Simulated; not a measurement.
# K5La3: one candidate of a structure search

The task: take a trial cell of K5La3 to zero force and stress.

Program: an electronic-structure code. Level of theory: DFT PBE, scalar-relativistic, plane waves, PAW. These are calculated values, not measurements.

**1. The starting structure**

Symmetry: Im-3m, No. 229, cubic system. The conventional cell has a = 8.093 Å, b = 8.093 Å, c = 8.093 Å, α = 90.00°, β = 90.00°, γ = 90.00°. Around K (site symmetry m-3m) lie 8 K at 3.50 Å. K (site symmetry -3m) is surrounded by 2 K at 3.50 Å and 6 La at 3.50 Å. La (site symmetry 4/mmm) is surrounded by 8 K at 3.50 Å.

As a file:

```
K La
1.0
    -4.04647    4.04647    4.04647
     4.04647   -4.04647    4.04647
     4.04647    4.04647   -4.04647
K La
5 3
Direct
  0.00000 0.00000 0.00000
  0.00000 0.00000 0.50000
  0.00000 0.50000 0.00000
  0.50000 0.00000 0.00000
  0.50000 0.50000 0.50000
  0.00000 0.50000 0.50000
  0.50000 0.50000 0.00000
  0.50000 0.00000 0.50000
```

A structure generator made this guess: species swapped into a database cell of Fe5Co3 (Im-3m, No. 229), with K on the Fe sites and La on the Co sites. Lengths come from tabulated atomic sizes and are only a guess.

**2. The guess as it stands, on a coarse mesh**

input.yaml reads:

```yaml
crystal:
  lattice:
    - [-4.0464709, 4.0464709, 4.0464709]
    - [4.0464709, -4.0464709, 4.0464709]
    - [4.0464709, 4.0464709, -4.0464709]
  atoms:
    - { symbol: K, position: [0.0, 0.0, 0.0] }
    - { symbol: K, position: [0.0, 0.0, 0.5] }
    - { symbol: K, position: [0.0, 0.5, 0.0] }
    - { symbol: K, position: [0.5, 0.0, 0.0] }
    - { symbol: K, position: [0.5, 0.5, 0.5] }
    - { symbol: La, position: [0.0, 0.5, 0.5] }
    - { symbol: La, position: [0.5, 0.5, 0.0] }
    - { symbol: La, position: [0.5, 0.0, 0.5] }
basis:
  ecutwfc: 420
kpoints:
  mp_grid: { grid: [4, 4, 4] }
hamiltonian:
  xc: pbe
scf:
  occupations: { method: gaussian, width: 0.1 }
  lower_state_search: "off"
output:
  forces: true
  stress: true
  eigenvalues: true
```

Launch:

```
$ dft run input.yaml --threads 1 --pin off --max-ram 2560MiB --backend cpu --events-out ev --progress --plain --runs-dir out
```

The program printed, shortened:

```text
Warning: RAYON_NUM_THREADS=1 ignored (pool sized by the plan → 1); use --threads N
[...]
Pseudopotentials: kind: paw
Pseudopotential: K, paw, valence charge 9, recommended cutoff 420 eV (normal), K.paw
Pseudopotential: La, paw, valence charge 11, recommended cutoff 420 eV (normal), La.paw
Functional definition: PBE
[...]
Crystal: 8 atoms, lattice volume = 265.026 Å³
Basis set: ecut = 420 eV, 5233 PW (Γ), exchange–correlation on 96×96×96 points (8 copies of the dense FFT grid, shifted against one another)
Bands: 47, of which v1, the nominal top of the filled ones, is band 39 counted from 1 (38 counted from 0)
Symmetry: 48 space group operations
Space group: Im-3m (ITA 229), of the structure as read, at distance tolerance 6.4e-5 Å
k-points: 8 of 64
[...]
SCF iter   1: F=—  HF=-26431.138362 eV  |F-HF|=—  |Δ(HF+E_count)|=         —  Δρ=3.68e-3  dr2=7.02e-2  ethr=1.77e-3  ⟨swp⟩=9.9  Hψ=1913  notcnv=0
[...]
SCF iter   7: F=-26431.128671 eV  HF=-26431.128671 eV  |F-HF|=2.10e-9  |Δ(HF+E_count)|=   8.92e-9  Δρ=3.53e-6  dr2=4.91e-8  ethr=1.28e-10  ⟨swp⟩=24.8  Hψ=2324  notcnv=0
[...]
SCF converged after 7 iterations
Free energy (F): -26431.128671 eV
[...]
E sigma→0 (E₀):  -26431.094522 eV
Entropy (-TS):   -0.068298 eV (-8.537 meV/atom)
Fermi energy:    8.702073 eV
[...]
--- Forces (eV/Å), atoms counted from 1 ---
  atom   1  K     -0.00000000     0.00000000     0.00000000
  atom   2  K     -0.00000000     0.00000000    -0.00000000
  atom   3  K      0.00000000    -0.00000000     0.00000000
  atom   4  K      0.00000000    -0.00000000     0.00000000
  atom   5  K      0.00000000     0.00000000    -0.00000000
  atom   6  La     0.00000000    -0.00000000     0.00000000
  atom   7  La     0.00000000     0.00000000     0.00000000
  atom   8  La     0.00000000     0.00000000    -0.00000000
[...]
--- Stress (GPa, compression-positive) ---
        8.608558       0.000000      -0.000000
        0.000000       8.608558       0.000000
        0.000000      -0.000000       8.608558
  P = ⅓ Tr σ = 8.6086 GPa (86.086 kbar)
--- Band table (eV; the first three rows and the last of 8) ---
[...]
```

Wall time 19 s (1 thread of Intel Xeon at 2.50GHz (Skylake/Cascade Lake), shared host); peak memory 0.52 GiB.

Read-out: pressure 8.6 GPa, largest force 0.00 eV/Å, gap on this mesh none (metal). A guess like this is first relaxed loosely on the coarse mesh.

**3. A loose first relaxation**

Edit input.yaml of step 2 so:

```diff
@@ -27 +27,6 @@
   eigenvalues: true
+relax:
+  adjacent_minimum: "off"
+  f_tol: 0.04
+  max_steps: 70
+  cell: { stress_tol: 0.4 }
```

Launch:

```
$ dft run input.yaml --threads 1 --pin off --max-ram 2560MiB --backend cpu --events-out ev --progress --plain --runs-dir out
```

The program printed:

```text
Warning: RAYON_NUM_THREADS=1 ignored (pool sized by the plan → 1); use --threads N
Engine: dft, x86_64-unknown-linux-gnu
[... 4 set-up lines as earlier in the session ...]
  parameter kappa = 0.804
  parameter beta = 0.06672455060314922
  exchange = pbe_x(kappa = kappa, mu = beta*pi^2/3)
  correlation = pbe_c(beta = beta)
Crystal: 8 atoms, lattice volume = 265.026 Å³
Basis set: ecut = 420 eV, 5233 PW (Γ), exchange–correlation on 96×96×96 points (8 copies of the dense FFT grid, shifted against one another)
Bands: 47, of which v1, the nominal top of the filled ones, is band 39 counted from 1 (38 counted from 0)
[... 2 set-up lines as earlier in the session ...]
k-points: 8 of 64
Non-local potential: K, projectors of the file, l = 0: 3, l = 1: 2, l = 2: 2
Non-local potential: La, projectors of the file, l = 0: 3, l = 1: 2, l = 2: 2, l = 3: 3
PAW form: soft (Blöchl's): semilocal exchange-correlation on the pseudo side does not see the compensation charge
PAW one-centre angular grid: K, 110 points (default); XC on 64 Gauss nodes
PAW one-centre angular grid: La, 590 points (default); XC on 64 Gauss nodes
Initial density: superposition of atomic densities (neutral atoms: chi_scale 0, normalization atom), corrected by the library's trained network
Initial wavefunctions: pseudopotential atomic-orbital guess
Functional: x = pbe(κ = 0.804, μ = 0.2195149727645171), c = pbe(β = 0.06672455060314922)
SCF iter   1: F=—  HF=-26431.138362 eV  |F-HF|=—  |Δ(HF+E_count)|=         —  Δρ=3.68e-3  dr2=7.02e-2  ethr=1.77e-3  ⟨swp⟩=9.9  Hψ=1913  notcnv=0
preconditioner: auto → Kerker (q_TF=auto, 2.225 Å⁻¹)  [metal: Δε(μ)=0.065 eV  Ē_g=12.777 eV  σ=0.100 eV  W_gap=0.34  n_scr=54 (ndim 8)  ℏωp=18.0 eV  f_vac=0.000  D(μ)=13.35/eV (n_scr^D=134)]
SCF iter   2: F=—  HF=-26431.133643 eV  |F-HF|=—  |Δ(HF+E_count)|=   4.72e-3  Δρ=2.01e-3  dr2=2.04e-2  ethr=9.00e-5  ⟨swp⟩=2.9  Hψ=561  notcnv=0  defer=1
SCF iter   3: F=—  HF=-26431.129405 eV  |F-HF|=—  |Δ(HF+E_count)|=   4.24e-3  Δρ=5.31e-4  dr2=1.95e-3  ethr=2.61e-5  ⟨swp⟩=2.9  Hψ=707  notcnv=0  defer=1
SCF iter   4: F=—  HF=-26431.128828 eV  |F-HF|=—  |Δ(HF+E_count)|=   5.77e-4  Δρ=1.78e-4  dr2=2.11e-4  ethr=2.49e-6  ⟨swp⟩=2.9  Hψ=650  notcnv=0  defer=1
SCF iter   5: F=—  HF=-26431.128805 eV  |F-HF|=—  |Δ(HF+E_count)|=   2.36e-5  Δρ=5.59e-5  dr2=2.53e-5  ethr=2.71e-7  ⟨swp⟩=2.0  Hψ=465  notcnv=0  defer=1
SCF iter   6: F=—  HF=-26431.128671 eV  |F-HF|=—  |Δ(HF+E_count)|=   1.33e-4  Δρ=1.32e-5  dr2=8.42e-7  ethr=3.24e-8  ⟨swp⟩=2.1  Hψ=577  notcnv=0  defer=2
SCF iter   7: F=-26431.128671 eV  HF=-26431.128671 eV  |F-HF|=2.10e-9  |Δ(HF+E_count)|=   8.92e-9  Δρ=3.53e-6  dr2=4.91e-8  ethr=1.28e-10  ⟨swp⟩=24.8  Hψ=2324  notcnv=0
SCF 1 converged in 7 iterations: F = -26431.128671 eV  dr2 = 4.91e-8
relax step   1: F+E_penalty+E_count = -26431.12867146 eV  Δ(F+E_penalty+E_count) = +0.000e0 eV  max|allowed force component| = 1.122e-29 eV/Å  Δτ_max = 0.0000 Å  P = +8.609 GPa  Ω = 265.026 Å³  (7 SCF iters, dr2 threshold 1.00e-7 eV, accepted)
Crystal: 8 atoms, lattice volume = 305.707 Å³
Basis set: ecut = 420 eV, 5979 PW (Γ), exchange–correlation on 96×96×96 points (8 copies of the dense FFT grid, shifted against one another)
Initial density: handed on by an earlier stage of this run
Initial wavefunctions: those handed on with the density
iter 1 solved again at ethr=4.62e-4 eV; its pass at ethr=3.10e-3 eV (dr2=3.60e-1 eV) is discarded
SCF iter   1: F=—  HF=-26432.904861 eV  |F-HF|=—  |Δ(HF+E_count)|=         —  Δρ=5.80e-3  dr2=3.56e-1  ethr=4.62e-4  ⟨swp⟩=1.1  Hψ=2388  notcnv=0
preconditioner: auto → Kerker (q_TF=auto, 2.173 Å⁻¹)  [metal: Δε(μ)=0.018 eV  Ē_g=1.251 eV  σ=0.100 eV  W_gap=0.10  n_scr=54 (ndim 8)  ℏωp=7.9 eV  f_vac=0.000  D(μ)=14.89/eV (n_scr^D=140)]
SCF iter   2: F=—  HF=-26432.847328 eV  |F-HF|=—  |Δ(HF+E_count)|=   5.75e-2  Δρ=3.64e-3  dr2=1.51e-1  ethr=4.57e-4  ⟨swp⟩=2.2  Hψ=395  notcnv=0  defer=3
SCF iter   3: F=—  HF=-26432.812500 eV  |F-HF|=—  |Δ(HF+E_count)|=   3.48e-2  Δρ=1.08e-3  dr2=5.41e-3  ethr=1.93e-4  ⟨swp⟩=4.4  Hψ=569  notcnv=0
SCF iter   4: F=—  HF=-26432.812667 eV  |F-HF|=—  |Δ(HF+E_count)|=   1.67e-4  Δρ=3.23e-4  dr2=8.56e-4  ethr=6.94e-6  ⟨swp⟩=2.5  Hψ=695  notcnv=0
SCF iter   5: F=—  HF=-26432.812581 eV  |F-HF|=—  |Δ(HF+E_count)|=   8.60e-5  Δρ=7.60e-5  dr2=3.87e-5  ethr=1.10e-6  ⟨swp⟩=3.2  Hψ=602  notcnv=0
SCF iter   6: F=—  HF=-26432.812417 eV  |F-HF|=—  |Δ(HF+E_count)|=   1.64e-4  Δρ=2.15e-5  dr2=2.75e-6  ethr=4.97e-8  ⟨swp⟩=2.4  Hψ=635  notcnv=0
SCF iter   7: F=-26432.812417 eV  HF=-26432.812417 eV  |F-HF|=1.25e-7  |Δ(HF+E_count)|=   6.04e-7  Δρ=5.32e-6  dr2=2.77e-7  ethr=1.03e-9  ⟨swp⟩=19.9  Hψ=2538  notcnv=0
SCF 2 converged in 7 iterations: F = -26432.812417 eV  dr2 = 2.77e-7
relax step   2: F+E_penalty+E_count = -26432.81241716 eV  Δ(F+E_penalty+E_count) = -1.684e0 eV  max|allowed force component| = 5.832e-29 eV/Å  Δτ_max = 0.0000 Å  P = +4.937 GPa  Ω = 305.707 Å³  energy of the carried Pulay correction = -1.058e-3 eV  (7 SCF iters, dr2 threshold 8.00e-7 eV, accepted)
Crystal: 8 atoms, lattice volume = 350.351 Å³
Basis set: ecut = 420 eV, 6819 PW (Γ), exchange–correlation on 96×96×96 points (8 copies of the dense FFT grid, shifted against one another)
iter 1 solved again at ethr=2.81e-4 eV; its pass at ethr=3.10e-3 eV (dr2=2.19e-1 eV) is discarded
SCF iter   1: F=—  HF=-26433.841004 eV  |F-HF|=—  |Δ(HF+E_count)|=         —  Δρ=4.33e-3  dr2=2.18e-1  ethr=2.81e-4  ⟨swp⟩=2.2  Hψ=2742  notcnv=0
preconditioner: auto → Kerker (q_TF=auto, 2.124 Å⁻¹)  [metal: Δε(μ)=0.012 eV  Ē_g=1.125 eV  σ=0.100 eV  W_gap=0.07  n_scr=54 (ndim 8)  ℏωp=7.4 eV  f_vac=0.000  D(μ)=14.87/eV (n_scr^D=134)]
SCF iter   2: F=—  HF=-26433.806248 eV  |F-HF|=—  |Δ(HF+E_count)|=   3.48e-2  Δρ=2.68e-3  dr2=1.00e-1  ethr=2.80e-4  ⟨swp⟩=3.9  Hψ=468  notcnv=0
SCF iter   3: F=—  HF=-26433.783676 eV  |F-HF|=—  |Δ(HF+E_count)|=   2.26e-2  Δρ=8.74e-4  dr2=4.24e-3  ethr=1.29e-4  ⟨swp⟩=4.5  Hψ=582  notcnv=0  defer=2
SCF iter   4: F=—  HF=-26433.783829 eV  |F-HF|=—  |Δ(HF+E_count)|=   1.54e-4  Δρ=2.88e-4  dr2=9.10e-4  ethr=5.44e-6  ⟨swp⟩=2.8  Hψ=716  notcnv=0
SCF iter   5: F=—  HF=-26433.783711 eV  |F-HF|=—  |Δ(HF+E_count)|=   1.18e-4  Δρ=1.00e-4  dr2=4.67e-5  ethr=1.17e-6  ⟨swp⟩=2.9  Hψ=528  notcnv=0
SCF iter   6: F=—  HF=-26433.783371 eV  |F-HF|=—  |Δ(HF+E_count)|=   3.40e-4  Δρ=3.10e-5  dr2=9.82e-6  ethr=5.99e-8  ⟨swp⟩=3.1  Hψ=745  notcnv=0
SCF iter   7: F=—  HF=-26433.783371 eV  |F-HF|=—  |Δ(HF+E_count)|=   2.18e-8  Δρ=9.00e-6  dr2=1.05e-6  ethr=1.26e-8  ⟨swp⟩=2.1  Hψ=423  notcnv=0
SCF iter   8: F=-26433.783371 eV  HF=-26433.783371 eV  |F-HF|=2.27e-8  |Δ(HF+E_count)|=   4.22e-8  Δρ=2.47e-6  dr2=5.48e-8  ethr=1.03e-9  ⟨swp⟩=25.5  Hψ=2793  notcnv=0
the search or the solves at the SCF's close seem to have found levels that the self-consistency loop had missed (the run counts 1). By its estimate they hold under 1e-12 electrons; where the run keeps them, the occupations were computed again with them
SCF 3 converged in 8 iterations: F = -26433.783371 eV  dr2 = 5.48e-8
relax step   3: F+E_penalty+E_count = -26433.78337118 eV  Δ(F+E_penalty+E_count) = -9.710e-1 eV  max|allowed force component| = 1.550e-29 eV/Å  Δτ_max = 0.0000 Å  P = +2.227 GPa  Ω = 350.351 Å³  energy of the carried Pulay correction = -2.059e-3 eV  (8 SCF iters, dr2 threshold 8.00e-7 eV, accepted)
[... 12 lines left out ...]
relax step   4: F+E_penalty+E_count = -26434.14063175 eV  Δ(F+E_penalty+E_count) = -3.573e-1 eV  max|allowed force component| = 4.388e-29 eV/Å  Δτ_max = 0.0000 Å  P = +0.307 GPa  Ω = 397.936 Å³  energy of the carried Pulay correction = -2.981e-3 eV  (7 SCF iters, dr2 threshold 8.00e-7 eV, accepted)
[... 12 lines left out ...]
relax step   5: F+E_penalty+E_count = -26434.20047176 eV  Δ(F+E_penalty+E_count) = -5.984e-2 eV  max|allowed force component| = 5.508e-29 eV/Å  Δτ_max = 0.0000 Å  P = +0.573 GPa  Ω = 397.936 Å³  stress off target by 5.73e-1 GPa  SCF on the basis re-selected at this cell (its energy is not comparable with the rows above)  (6 SCF iters)
[... 13 lines left out ...]
relax step   6: F+E_penalty+E_count = -26434.23693903 eV  Δ(F+E_penalty+E_count) = -3.647e-2 eV  max|allowed force component| = 7.026e-30 eV/Å  Δτ_max = 0.0000 Å  P = +0.152 GPa  Ω = 414.495 Å³  energy of the carried Pulay correction = -3.116e-4 eV  (7 SCF iters, dr2 threshold 8.00e-7 eV, accepted)
Basis set: ecut = 420 eV, 8151 PW (Γ), exchange–correlation on 120×120×120 points (8 copies of the dense FFT grid, shifted against one another)
iter 1 solved again at ethr=1.42e-5 eV; its pass at ethr=3.10e-3 eV (dr2=1.11e-2 eV) is discarded
SCF iter   1: F=—  HF=-26434.237221 eV  |F-HF|=—  |Δ(HF+E_count)|=         —  Δρ=2.99e-5  dr2=2.56e-6  ethr=1.42e-5  ⟨swp⟩=8.0  Hψ=3066  notcnv=0
eigensolver tolerance schedule: the retry pair's looser diagonalisation over-reported the residual by 4328.35 of it (diagonalisation noise at an unbounded share of the residual, at the tolerance the schedule requests for it); recorded, not acted on — ethr = c·dr2/N_el stays at c = 1.0e-1
preconditioner: auto → Kerker (q_TF=auto, 2.065 Å⁻¹)  [metal: Δε(μ)=0.024 eV  Ē_g=0.996 eV  σ=0.100 eV  W_gap=0.13  n_scr=54 (ndim 8)  ℏωp=6.8 eV  f_vac=0.000  D(μ)=17.43/eV (n_scr^D=140)]
SCF iter   2: F=—  HF=-26434.237154 eV  |F-HF|=—  |Δ(HF+E_count)|=   6.70e-5  Δρ=1.98e-5  dr2=1.74e-6  ethr=3.28e-9  ⟨swp⟩=6.6  Hψ=1117  notcnv=0
SCF iter   3: F=—  HF=-26434.237154 eV  |F-HF|=—  |Δ(HF+E_count)|=   1.59e-7  Δρ=9.91e-6  dr2=2.98e-7  ethr=2.24e-9  ⟨swp⟩=2.6  Hψ=435  notcnv=0
SCF iter   4: F=—  HF=-26434.237154 eV  |F-HF|=—  |Δ(HF+E_count)|=   3.20e-7  Δρ=2.52e-6  dr2=1.93e-8  ethr=3.82e-10  ⟨swp⟩=3.9  Hψ=673  notcnv=0
SCF iter   5: F=—  HF=-26434.237154 eV  |F-HF|=—  |Δ(HF+E_count)|=   4.48e-8  Δρ=1.28e-6  dr2=9.17e-9  ethr=6.56e-12  ⟨swp⟩=42.1  Hψ=2826  notcnv=0
SCF iter   6: F=-26434.237154 eV  HF=-26434.237154 eV  |F-HF|=2.89e-9  |Δ(HF+E_count)|=   1.18e-9  Δρ=8.65e-7  dr2=3.83e-9  ethr=6.56e-12  ⟨swp⟩=5.8  Hψ=1430  notcnv=0
SCF 7 converged in 6 iterations: F = -26434.237154 eV  dr2 = 3.83e-9
relax step   7: F+E_penalty+E_count = -26434.23715416 eV  Δ(F+E_penalty+E_count) = -2.151e-4 eV  max|allowed force component| = 1.222e-29 eV/Å  Δτ_max = 0.0000 Å  P = +0.150 GPa  Ω = 414.495 Å³  stress off target by 1.50e-1 GPa  SCF on the basis re-selected at this cell (its energy is not comparable with the rows above)  (6 SCF iters)
basis re-selected at this cell: Δ(F+E_penalty+E_count) = -2.151e-4 eV, ΔP = -0.002 GPa vs the last step (what re-selecting the basis moved, of the pressure what is left beyond the Pulay correction that the steps carried, after the strain that the cell walked since its last selection, with what the two solves' SCF thresholds leave and, on support functions, any second-order correction that the steps lacked; it is no measure of the basis error at this ecutwfc). The dense FFT grid was sized anew with the basis: this SCF ran on 60×60×60 points, the steps before it on 54×54×54, so part of this shift can come from that change (see relax.cell in the input reference). This SCF's stress stands 1.50e-1 GPa from its target on what of the cell is left free (relax.cell.stress_tol is 4.00e-1 GPa) and its largest allowed force component is 1.22e-29 eV/Å (relax.f_tol is 4.00e-2 eV/Å): within both
SCF converged after 6 iterations
Free energy (F): -26434.237154 eV
Harris-Foulkes:  -26434.237154 eV  (|F-HF|=2.89e-9)
Internal energy: -26434.149981 eV  (E = F + TS)
E sigma→0 (E₀):  -26434.193568 eV
Entropy (-TS):   -0.087173 eV (-10.897 meV/atom)
Fermi energy:    4.727343 eV
--- Per-component energies (eV) ---
  E_band       = -917.690134
  E_kinetic    = 1830.366869
  E_local      = -4713.522466  (includes V_loc(G=0)·N_el)
  E_nonlocal   = 351.497026
  E_hartree    = 1599.231906
  E_xc         = -1080.482262
  E_vxc        = -1249.278299  (∫ρ·V_xc dr)
  E_paw        = -20157.997479  (= ΣΔE_a)
  E_vpaw       = -335.215245  (= ΣTr[D̂ρ^β])
  E_aug_tail   = -0.000016  (compensation charges beyond the density's cutoff)
  E_ewald      = -4263.243559
  E_smearing   = -0.087173  (= −TS)
  E_closure    = 0.000000  (closes the sum)
  Σ components = -26434.237154   (vs F -26434.237154, Δ=0.00e0)
--- Forces (eV/Å), atoms counted from 1 ---
  atom   1  K      0.00000000    -0.00000000     0.00000000
  atom   2  K      0.00000000    -0.00000000    -0.00000000
  atom   3  K      0.00000000    -0.00000000     0.00000000
  atom   4  K      0.00000000    -0.00000000    -0.00000000
  atom   5  K      0.00000000     0.00000000    -0.00000000
  atom   6  La     0.00000000    -0.00000000    -0.00000000
  atom   7  La     0.00000000     0.00000000    -0.00000000
  atom   8  La     0.00000000    -0.00000000    -0.00000000
  max |Σ_I F_I| component: 8.31e-29 eV/Å
--- Stress (GPa, compression-positive) ---
        0.149988       0.000000      -0.000000
       -0.000000       0.149988       0.000000
        0.000000       0.000000       0.149988
  P = ⅓ Tr σ = 0.1500 GPa (1.500 kbar)
--- Band table (eV; the first three rows and the last of 8) ---
  k-point 0: bands = ["-29.4150", "-29.4101", "-29.4101", "-26.8293", "-26.3481", "-26.3456", "-26.3456", "-26.3456", "-13.0814", "-13.0814", "-13.0814", "-13.0098", "-13.0098", "-13.0098", "-12.9277", "-12.9277", "-12.9277", "-10.3498", "-10.3498", "-10.3498", "-9.8826", "-9.8826", "-9.8826", "-9.8733", "-9.8733", "-9.8733", "-9.8627", "-9.8448", "-9.8448", "-9.8448", "-9.8378", "-9.8378", "2.0072", "4.0824", "4.0824", "4.0824", "4.1513", "4.1513", "4.3053", "4.8058", "4.8058", "5.1044", "5.1044", "5.1044", "5.1326", "5.1326", "5.1326"]
  k-point 1: bands = ["-29.4143", "-29.4107", "-29.4102", "-26.8292", "-26.3478", "-26.3460", "-26.3456", "-26.3456", "-13.0805", "-13.0804", "-13.0804", "-13.0084", "-12.9975", "-12.9967", "-12.9394", "-12.9386", "-12.9275", "-10.3501", "-10.3459", "-10.3426", "-9.8893", "-9.8835", "-9.8823", "-9.8748", "-9.8714", "-9.8699", "-9.8671", "-9.8545", "-9.8493", "-9.8453", "-9.8446", "-9.8406", "2.2864", "3.8814", "4.1581", "4.2496", "4.2625", "4.2894", "4.4114", "4.7120", "4.7990", "5.0794", "5.1038", "5.1042", "5.1044", "5.1292", "5.1351"]
  k-point 2: bands = ["-29.4133", "-29.4117", "-29.4102", "-26.8292", "-26.3470", "-26.3470", "-26.3456", "-26.3456", "-13.0795", "-13.0795", "-13.0794", "-13.0069", "-12.9691", "-12.9674", "-12.9670", "-12.9656", "-12.9272", "-10.3504", "-10.3419", "-10.3351", "-9.8965", "-9.8855", "-9.8818", "-9.8737", "-9.8719", "-9.8665", "-9.8652", "-9.8622", "-9.8571", "-9.8557", "-9.8449", "-9.8441", "2.9277", "3.1584", "4.2455", "4.3535", "4.5134", "4.5480", "4.5724", "4.8295", "4.9041", "4.9323", "4.9389", "5.0386", "5.0829", "5.1076", "5.1333"]
  k-point 7: bands = ["-29.4133", "-29.4133", "-29.4086", "-26.8291", "-26.3471", "-26.3471", "-26.3471", "-26.3442", "-13.0782", "-13.0782", "-13.0782", "-13.0036", "-13.0036", "-13.0036", "-12.9266", "-12.9266", "-12.9266", "-10.3343", "-10.3343", "-10.3343", "-9.9147", "-9.8932", "-9.8932", "-9.8932", "-9.8913", "-9.8913", "-9.8551", "-9.8551", "-9.8551", "-9.8425", "-9.8425", "-9.8425", "3.4711", "3.4711", "3.7076", "4.3006", "4.3006", "4.3006", "4.7479", "4.7552", "4.7552", "4.7552", "5.0824", "5.0824", "5.0824", "5.1119", "5.1266"]
--- Relaxed structure (5 steps of the walk, 5 accepted, 2 SCFs on fresh bases) ---
  F+E_penalty+E_count = -26434.23715416 eV   max|allowed force component| = 1.222e-29 eV/Å   (the final SCF, on the basis selected at the relaxed cell)
  cell:  # Å, volume = 414.4948 Å³
    - [-4.6969908065645285, 4.6969908065645285, 4.6969908065645285]
    - [4.6969908065645285, -4.6969908065645285, 4.6969908065645285]
    - [4.6969908065645285, 4.6969908065645285, -4.6969908065645285]
  atoms:
    - { symbol: K, position: [2.3007493414431175e-36, -2.3696943554833306e-35, -2.585825354232178e-35] }
    - { symbol: K, position: [0.0, 0.0, 0.5] }
    - { symbol: K, position: [0.0, 0.5, 0.0] }
    - { symbol: K, position: [0.5, 0.0, 0.0] }
    - { symbol: K, position: [0.5, 0.5, 0.5] }
    - { symbol: La, position: [-2.3107136691530507e-34, 0.5, 0.5] }
    - { symbol: La, position: [0.5, 0.5, -4.836520518488953e-35] }
    - { symbol: La, position: [0.5, 2.7006621808270214e-34, 0.5] }
```

It took 2.9 min on 1 thread of Intel Xeon at 2.50GHz (Skylake/Cascade Lake), shared host; peak memory 0.66 GiB.

Step by step:

```csv
step,energy from step 1 (eV/cell),largest force component (eV/Å),pressure (GPa),volume (Å³)
1,0.0000,0.0000,8.61,265.03
2,-1.6837,0.0000,4.94,305.71
3,-2.6547,0.0000,2.23,350.35
4,-3.0120,0.0000,0.31,397.94
5,-3.0718,0.0000,0.57,397.94
6,-3.1083,0.0000,0.15,414.49
7,-3.1085,0.0000,0.15,414.49
```

Step 1 is the start. Steps 5, 7 each repeat the geometry before them on a plane-wave basis chosen anew, so the energy can jump there without any move.

Lengths and angles in the start's conventional setting:

|  | before | after | change |
| --- | --- | --- | --- |
| a (Å) | 8.093 | 9.394 | +16.1 % |
| b (Å) | 8.093 | 9.394 | +16.1 % |
| c (Å) | 8.093 | 9.394 | +16.1 % |
| volume (Å³/atom) | 33.13 | 51.81 | +56.4 % |
| shortest distance (Å) | 3.504 | 4.068 | +16.1 % |
| space group (0.01 Å) | Im-3m | Im-3m | same |

Forces and stress were held to the start's 48 operations: a distortion of lower symmetry was not tested.

(Part 1 of 2 ends here.)
